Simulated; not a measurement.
# KMgH3: a two-dimensional strain map, part 2 of 3

Aim: for KMgH3, strain the cell in the xy plane and along z independently.

DFT PBEsol, scalar-relativistic, plane waves, PAW.

### 9 At p = 0.000, q = 0.050

input.yaml reads:

```yaml
crystal:
  lattice:
    - [4.025, 0.0, 0.0]
    - [0.0, 4.025, 0.0]
    - [0.0, 0.0, 4.22625]
  atoms:
    - { symbol: K, position: [0.0, 0.0, 0.0] }
    - { symbol: Mg, position: [0.5, 0.5, 0.5] }
    - { symbol: H, position: [0.0, 0.5, 0.5] }
    - { symbol: H, position: [0.5, 0.0, 0.5] }
    - { symbol: H, position: [0.5, 0.5, 0.0] }
basis:
  ecutwfc: 420
kpoints:
  mp_grid: { grid: [8, 8, 8] }
hamiltonian:
  xc: pbesol
scf:
  occupations: { method: gaussian, width: 0.05 }
output:
  forces: true
  stress: true
  eigenvalues: true
```

The run is started by

```
dft run input.yaml --threads 1 --pin off --max-ram 1228MiB --backend cpu --events-out ev --progress --plain --runs-dir out
```

What it wrote (excerpt; [...] marks lines left out):

```text
[...]
SCF converged after 7 iterations
Free energy (F): -3476.345357 eV
[...]
E sigma→0 (E₀):  -3476.345357 eV
Fermi energy:    3.793585 eV
[...]
--- Forces (eV/Å), atoms counted from 1 ---
  atom   1  K     -0.00000000    -0.00000000     0.00000000
  atom   2  Mg     0.00000000    -0.00000000     0.00000000
  atom   3  H      0.00000000     0.00000000     0.00000000
[...]
  atom   5  H      0.00000000     0.00000000     0.00000000
[...]
--- Stress (GPa, compression-positive) ---
       -1.937689       0.000000       0.000000
        0.000000      -1.937689       0.000000
        0.000000       0.000000      -3.850573
  P = ⅓ Tr σ = -2.5753 GPa (-25.753 kbar)
--- Band table (eV; the first three rows and the last of 75) ---
  k-point 0: bands = ["-71.3370", "-38.2866", "-38.2728", "-38.2728", "-26.1649", "-9.7171", "-9.6833", "-9.6833", "-2.6556", "2.1975", "2.3878", "7.7460", "8.4282", "8.4282", "10.3669"]
[...]
```

Wall time 5 s (1 thread of an Arm CPU, shared host); peak memory 0.34 GiB.

### 10 At p = 0.050, q = -0.050

input.yaml: that of step 9 with these lines changed.

```diff
@@ -2,5 +2,5 @@
   lattice:
-    - [4.025, 0.0, 0.0]
-    - [0.0, 4.025, 0.0]
-    - [0.0, 0.0, 4.22625]
+    - [4.22625, 0.0, 0.0]
+    - [0.0, 4.22625, 0.0]
+    - [0.0, 0.0, 3.82375]
   atoms:
```

The run is started by

```
dft run input.yaml --threads 1 --pin off --max-ram 1228MiB --backend cpu --events-out ev --progress --plain --runs-dir out
```

What it wrote (excerpt; [...] marks lines left out):

```text
[...]
SCF converged after 7 iterations
Free energy (F): -3476.301120 eV
[...]
E sigma→0 (E₀):  -3476.301120 eV
Fermi energy:    3.823926 eV
[...]
--- Forces (eV/Å), atoms counted from 1 ---
  atom   1  K     -0.00000000     0.00000000     0.00000000
  atom   2  Mg     0.00000000    -0.00000000     0.00000000
  atom   3  H      0.00000000     0.00000000     0.00000000
[...]
  atom   5  H      0.00000000    -0.00000000     0.00000000
[...]
--- Stress (GPa, compression-positive) ---
       -3.706882       0.000000       0.000000
        0.000000      -3.706882       0.000000
        0.000000       0.000000       0.661531
  P = ⅓ Tr σ = -2.2507 GPa (-22.507 kbar)
--- Band table (eV; the first three rows and the last of 75) ---
  k-point 0: bands = ["-71.3065", "-38.2554", "-38.2554", "-38.2302", "-26.1542", "-9.7033", "-9.7033", "-9.6299", "-2.6614", "2.1320", "2.4440", "7.7517", "7.7517", "9.2617", "10.1071"]
[...]
```

It took 5.3 s on 1 thread of an Arm CPU, shared host; peak memory 0.34 GiB.

### 11 Point p = 0.050, q = 0.000

input.yaml: that of step 10 with these lines changed.

```diff
@@ -4,3 +4,3 @@
     - [0.0, 4.22625, 0.0]
-    - [0.0, 0.0, 3.82375]
+    - [0.0, 0.0, 4.025]
   atoms:
```

The run is started by

```
dft run input.yaml --threads 1 --pin off --max-ram 1228MiB --backend cpu --events-out ev --progress --plain --runs-dir out
```

What it wrote (excerpt; [...] marks lines left out):

```text
Warning: RAYON_NUM_THREADS=1 ignored (pool sized by the plan → 1); use --threads N
[...]
[... 5 set-up lines as earlier in the session ...]
[...]
Crystal: 5 atoms, lattice volume = 71.891 Å³
[...]
  atom   5  H      0.00000000     0.00000000     0.00000000
[...]
--- Stress (GPa, compression-positive) ---
       -4.319068       0.000000       0.000000
        0.000000      -4.319068       0.000000
        0.000000       0.000000      -2.616453
  P = ⅓ Tr σ = -3.7515 GPa (-37.515 kbar)
--- Band table (eV; the first three rows and the last of 75) ---
  k-point 0: bands = ["-71.7906", "-38.7346", "-38.7346", "-38.7212", "-26.5491", "-10.0893", "-10.0893", "-10.0597", "-2.8109", "1.9275", "2.0802", "7.4925", "7.4925", "8.1820", "9.9411"]
[...]
```

Run time: 4.8 s. Hardware: 1 thread of an Arm CPU, shared host; peak memory 0.35 GiB.

### 12 At p = 0.050, q = 0.050

input.yaml: that of step 11 with these lines changed.

```diff
@@ -4,3 +4,3 @@
     - [0.0, 4.22625, 0.0]
-    - [0.0, 0.0, 4.025]
+    - [0.0, 0.0, 4.22625]
   atoms:
```

The run is started by

```
dft run input.yaml --threads 1 --pin off --max-ram 1228MiB --backend cpu --events-out ev --progress --plain --runs-dir out
```

What it wrote (excerpt; [...] marks lines left out):

```text
[...]
SCF converged after 6 iterations
Free energy (F): -3476.192055 eV
[...]
E sigma→0 (E₀):  -3476.192055 eV
Fermi energy:    3.007191 eV
[...]
--- Forces (eV/Å), atoms counted from 1 ---
  atom   1  K     -0.00000000     0.00000000    -0.00000000
  atom   2  Mg     0.00000000     0.00000000     0.00000000
  atom   3  H      0.00000000     0.00000000    -0.00000000
[...]
--- Stress (GPa, compression-positive) ---
       -4.773701       0.000000       0.000000
       -0.000000      -4.773701       0.000000
        0.000000       0.000000      -4.773701
  P = ⅓ Tr σ = -4.7737 GPa (-47.737 kbar)
--- Band table (eV; the first three rows and the last of 35) ---
  k-point 0: bands = ["-72.2341", "-39.1728", "-39.1728", "-39.1728", "-26.9199", "-10.4513", "-10.4513", "-10.4513", "-2.9490", "1.7341", "1.7341", "7.2587", "7.2587", "7.2587", "9.7847"]
[...]
```

It took 2.9 s on 1 thread of an Arm CPU, shared host; peak memory 0.32 GiB.

### 13 At p = -0.050, q = -0.025

input.yaml: that of step 12 with these lines changed.

```diff
@@ -2,5 +2,5 @@
   lattice:
-    - [4.22625, 0.0, 0.0]
-    - [0.0, 4.22625, 0.0]
-    - [0.0, 0.0, 4.22625]
+    - [3.82375, 0.0, 0.0]
+    - [0.0, 3.82375, 0.0]
+    - [0.0, 0.0, 3.924375]
   atoms:
```

The run is started by

```
dft run input.yaml --threads 1 --pin off --max-ram 1228MiB --backend cpu --events-out ev --progress --plain --runs-dir out
```

What it wrote (excerpt; [...] marks lines left out):

```text
[...]
SCF converged after 6 iterations
Free energy (F): -3476.339106 eV
[...]
E sigma→0 (E₀):  -3476.339106 eV
Fermi energy:    5.382851 eV
[...]
--- Forces (eV/Å), atoms counted from 1 ---
  atom   1  K     -0.00000000     0.00000000     0.00000000
  atom   2  Mg     0.00000000     0.00000000     0.00000000
  atom   3  H      0.00000000     0.00000000     0.00000000
[...]
  atom   5  H      0.00000000     0.00000000     0.00000000
[...]
--- Stress (GPa, compression-positive) ---
        4.609940       0.000000       0.000000
        0.000000       4.609940       0.000000
        0.000000       0.000000       2.759511
  P = ⅓ Tr σ = 3.9931 GPa (39.931 kbar)
--- Band table (eV; the first three rows and the last of 75) ---
  k-point 0: bands = ["-69.5819", "-36.5299", "-36.5236", "-36.5236", "-24.6790", "-8.2174", "-8.1873", "-8.1873", "-1.9669", "3.3837", "3.5095", "9.8642", "10.2797", "10.2797", "12.1753"]
[...]
```

Wall time 4.6 s (1 thread of an Arm CPU, shared host); peak memory 0.33 GiB.

### 14 Point p = -0.050, q = 0.025

input.yaml: that of step 13 with these lines changed.

```diff
@@ -4,3 +4,3 @@
     - [0.0, 3.82375, 0.0]
-    - [0.0, 0.0, 3.924375]
+    - [0.0, 0.0, 4.125625]
   atoms:
```

The run is started by

```
dft run input.yaml --threads 1 --pin off --max-ram 1228MiB --backend cpu --events-out ev --progress --plain --runs-dir out
```

What it wrote (excerpt; [...] marks lines left out):

```text
[...]
SCF converged after 6 iterations
Free energy (F): -3476.351669 eV
[...]
E sigma→0 (E₀):  -3476.351669 eV
Fermi energy:    4.931896 eV
[...]
--- Forces (eV/Å), atoms counted from 1 ---
  atom   1  K      0.00000000     0.00000000     0.00000000
  atom   2  Mg     0.00000000    -0.00000000     0.00000000
  atom   3  H      0.00000000     0.00000000     0.00000000
[...]
  atom   5  H      0.00000000     0.00000000     0.00000000
[...]
--- Stress (GPa, compression-positive) ---
        3.422155       0.000000       0.000000
        0.000000       3.422155       0.000000
        0.000000       0.000000      -1.143141
  P = ⅓ Tr σ = 1.9004 GPa (19.004 kbar)
--- Band table (eV; the first three rows and the last of 75) ---
  k-point 0: bands = ["-70.0920", "-37.0481", "-37.0281", "-37.0281", "-25.1197", "-8.6901", "-8.6146", "-8.6146", "-2.1914", "2.9174", "3.2753", "8.8086", "9.9567", "9.9567", "11.3793"]
[...]
```

Wall time 4.4 s (1 thread of an Arm CPU, shared host); peak memory 0.34 GiB.

### 15 At p = -0.025, q = -0.050

input.yaml: that of step 14 with these lines changed.

```diff
@@ -2,5 +2,5 @@
   lattice:
-    - [3.82375, 0.0, 0.0]
-    - [0.0, 3.82375, 0.0]
-    - [0.0, 0.0, 4.125625]
+    - [3.924375, 0.0, 0.0]
+    - [0.0, 3.924375, 0.0]
+    - [0.0, 0.0, 3.82375]
   atoms:
```

The run is started by

```
dft run input.yaml --threads 1 --pin off --max-ram 1228MiB --backend cpu --events-out ev --progress --plain --runs-dir out
```

What it wrote (excerpt; [...] marks lines left out):

```text
[...]
SCF converged after 6 iterations
Free energy (F): -3476.370638 eV
[...]
E sigma→0 (E₀):  -3476.370638 eV
Fermi energy:    5.127340 eV
[...]
--- Forces (eV/Å), atoms counted from 1 ---
  atom   1  K     -0.00000000     0.00000000     0.00000000
  atom   2  Mg     0.00000000     0.00000000     0.00000000
  atom   3  H      0.00000000     0.00000000     0.00000000
[...]
  atom   5  H      0.00000000     0.00000000     0.00000000
[...]
--- Stress (GPa, compression-positive) ---
        2.157632       0.000000       0.000000
        0.000000       2.157632       0.000000
        0.000000       0.000000       3.894963
  P = ⅓ Tr σ = 2.7367 GPa (27.367 kbar)
--- Band table (eV; the first three rows and the last of 75) ---
  k-point 0: bands = ["-69.8516", "-36.7969", "-36.7969", "-36.7907", "-24.9072", "-8.4380", "-8.4380", "-8.4095", "-2.0811", "3.2082", "3.3241", "9.6930", "9.6930", "10.1120", "11.9090"]
[...]
```

Run time: 4.2 s. Hardware: 1 thread of an Arm CPU, shared host; peak memory 0.33 GiB.

### 16 At p = -0.025, q = 0.000

input.yaml: that of step 15 with these lines changed.

```diff
@@ -4,3 +4,3 @@
     - [0.0, 3.924375, 0.0]
-    - [0.0, 0.0, 3.82375]
+    - [0.0, 0.0, 4.025]
   atoms:
```

The run is started by

```
dft run input.yaml --threads 1 --pin off --max-ram 1228MiB --backend cpu --events-out ev --progress --plain --runs-dir out
```

What it wrote (excerpt; [...] marks lines left out):

```text
[...]
SCF converged after 6 iterations
Free energy (F): -3476.402099 eV
[...]
E sigma→0 (E₀):  -3476.402099 eV
Fermi energy:    4.650688 eV
[...]
--- Forces (eV/Å), atoms counted from 1 ---
  atom   1  K     -0.00000000     0.00000000     0.00000000
  atom   2  Mg     0.00000000     0.00000000     0.00000000
  atom   3  H      0.00000000     0.00000000     0.00000000
[...]
  atom   5  H      0.00000000    -0.00000000     0.00000000
[...]
--- Stress (GPa, compression-positive) ---
        1.037041       0.000000       0.000000
        0.000000       1.037041       0.000000
        0.000000       0.000000      -0.375123
  P = ⅓ Tr σ = 0.5663 GPa (5.663 kbar)
--- Band table (eV; the first three rows and the last of 75) ---
  k-point 0: bands = ["-70.3724", "-37.3190", "-37.3124", "-37.3124", "-25.3473", "-8.8890", "-8.8655", "-8.8655", "-2.2923", "2.8669", "2.9775", "8.9905", "9.3748", "9.3748", "11.4109"]
[...]
```

Wall time 4.6 s (1 thread of an Arm CPU, shared host); peak memory 0.34 GiB.

### 17 At p = -0.025, q = 0.050

input.yaml: that of step 16 with these lines changed.

```diff
@@ -4,3 +4,3 @@
     - [0.0, 3.924375, 0.0]
-    - [0.0, 0.0, 4.025]
+    - [0.0, 0.0, 4.22625]
   atoms:
```

The run is started by

```
dft run input.yaml --threads 1 --pin off --max-ram 1228MiB --backend cpu --events-out ev --progress --plain --runs-dir out
```

What it wrote (excerpt; [...] marks lines left out):

```text
[...]
SCF converged after 6 iterations
Free energy (F): -3476.364983 eV
[...]
E sigma→0 (E₀):  -3476.364983 eV
Fermi energy:    4.240521 eV
[...]
--- Forces (eV/Å), atoms counted from 1 ---
  atom   1  K     -0.00000000    -0.00000000     0.00000000
  atom   2  Mg     0.00000000    -0.00000000     0.00000000
  atom   3  H      0.00000000     0.00000000     0.00000000
[...]
  atom   5  H      0.00000000     0.00000000     0.00000000
[...]
--- Stress (GPa, compression-positive) ---
        0.181547       0.000000       0.000000
        0.000000       0.181547       0.000000
        0.000000       0.000000      -3.267226
  P = ⅓ Tr σ = -0.9680 GPa (-9.680 kbar)
--- Band table (eV; the first three rows and the last of 75) ---
  k-point 0: bands = ["-70.8475", "-37.8025", "-37.7818", "-37.7818", "-25.7579", "-9.3234", "-9.2641", "-9.2641", "-2.4851", "2.4416", "2.7587", "8.0264", "9.0893", "9.0893", "10.6847"]
[...]
```

Run time: 4.6 s. Hardware: 1 thread of an Arm CPU, shared host; peak memory 0.34 GiB.

### 18 p = 0.000, q = -0.025

input.yaml: that of step 17 with these lines changed.

```diff
@@ -2,5 +2,5 @@
   lattice:
-    - [3.924375, 0.0, 0.0]
-    - [0.0, 3.924375, 0.0]
-    - [0.0, 0.0, 4.22625]
+    - [4.025, 0.0, 0.0]
+    - [0.0, 4.025, 0.0]
+    - [0.0, 0.0, 3.924375]
   atoms:
```

The run is started by

```
dft run input.yaml --threads 1 --pin off --max-ram 1228MiB --backend cpu --events-out ev --progress --plain --runs-dir out
```

What it wrote (excerpt; [...] marks lines left out):

```text
Warning: RAYON_NUM_THREADS=1 ignored (pool sized by the plan → 1); use --threads N
[...]
[... 5 set-up lines as earlier in the session ...]
[...]
Crystal: 5 atoms, lattice volume = 63.577 Å³
[...]
  atom   5  H      0.00000000     0.00000000     0.00000000
[...]
--- Stress (GPa, compression-positive) ---
       -0.808552       0.000000       0.000000
        0.000000      -0.808552       0.000000
        0.000000       0.000000       0.519652
  P = ⅓ Tr σ = -0.3658 GPa (-3.658 kbar)
--- Band table (eV; the first three rows and the last of 75) ---
  k-point 0: bands = ["-70.6237", "-37.5675", "-37.5675", "-37.5611", "-25.5599", "-9.0949", "-9.0949", "-9.0727", "-2.3899", "2.7071", "2.8080", "8.8396", "8.8396", "9.2266", "11.1674"]
[...]
```

It took 4.4 s on 1 thread of an Arm CPU, shared host; peak memory 0.34 GiB.

### 19 At p = 0.000, q = 0.025

input.yaml: that of step 18 with these lines changed.

```diff
@@ -4,3 +4,3 @@
     - [0.0, 4.025, 0.0]
-    - [0.0, 0.0, 3.924375]
+    - [0.0, 0.0, 4.125625]
   atoms:
```

The run is started by

```
dft run input.yaml --threads 1 --pin off --max-ram 1228MiB --backend cpu --events-out ev --progress --plain --runs-dir out
```

What it wrote (excerpt; [...] marks lines left out):

```text
[...]
SCF converged after 6 iterations
Free energy (F): -3476.378784 eV
[...]
E sigma→0 (E₀):  -3476.378784 eV
Fermi energy:    3.986847 eV
[...]
--- Forces (eV/Å), atoms counted from 1 ---
  atom   1  K     -0.00000000    -0.00000000     0.00000000
  atom   2  Mg     0.00000000    -0.00000000     0.00000000
  atom   3  H      0.00000000     0.00000000     0.00000000
[...]
  atom   5  H      0.00000000     0.00000000     0.00000000
[...]
--- Stress (GPa, compression-positive) ---
       -1.612381       0.000000       0.000000
        0.000000      -1.612381       0.000000
        0.000000       0.000000      -2.679380
  P = ⅓ Tr σ = -1.9680 GPa (-19.680 kbar)
--- Band table (eV; the first three rows and the last of 75) ---
  k-point 0: bands = ["-71.1092", "-38.0545", "-38.0477", "-38.0477", "-25.9706", "-9.5127", "-9.4943", "-9.4943", "-2.5707", "2.3944", "2.4915", "8.2029", "8.5583", "8.5583", "10.7106"]
[...]
```

Wall time 4.6 s (1 thread of an Arm CPU, shared host); peak memory 0.34 GiB.

(Part 2 of 3 ends here.)
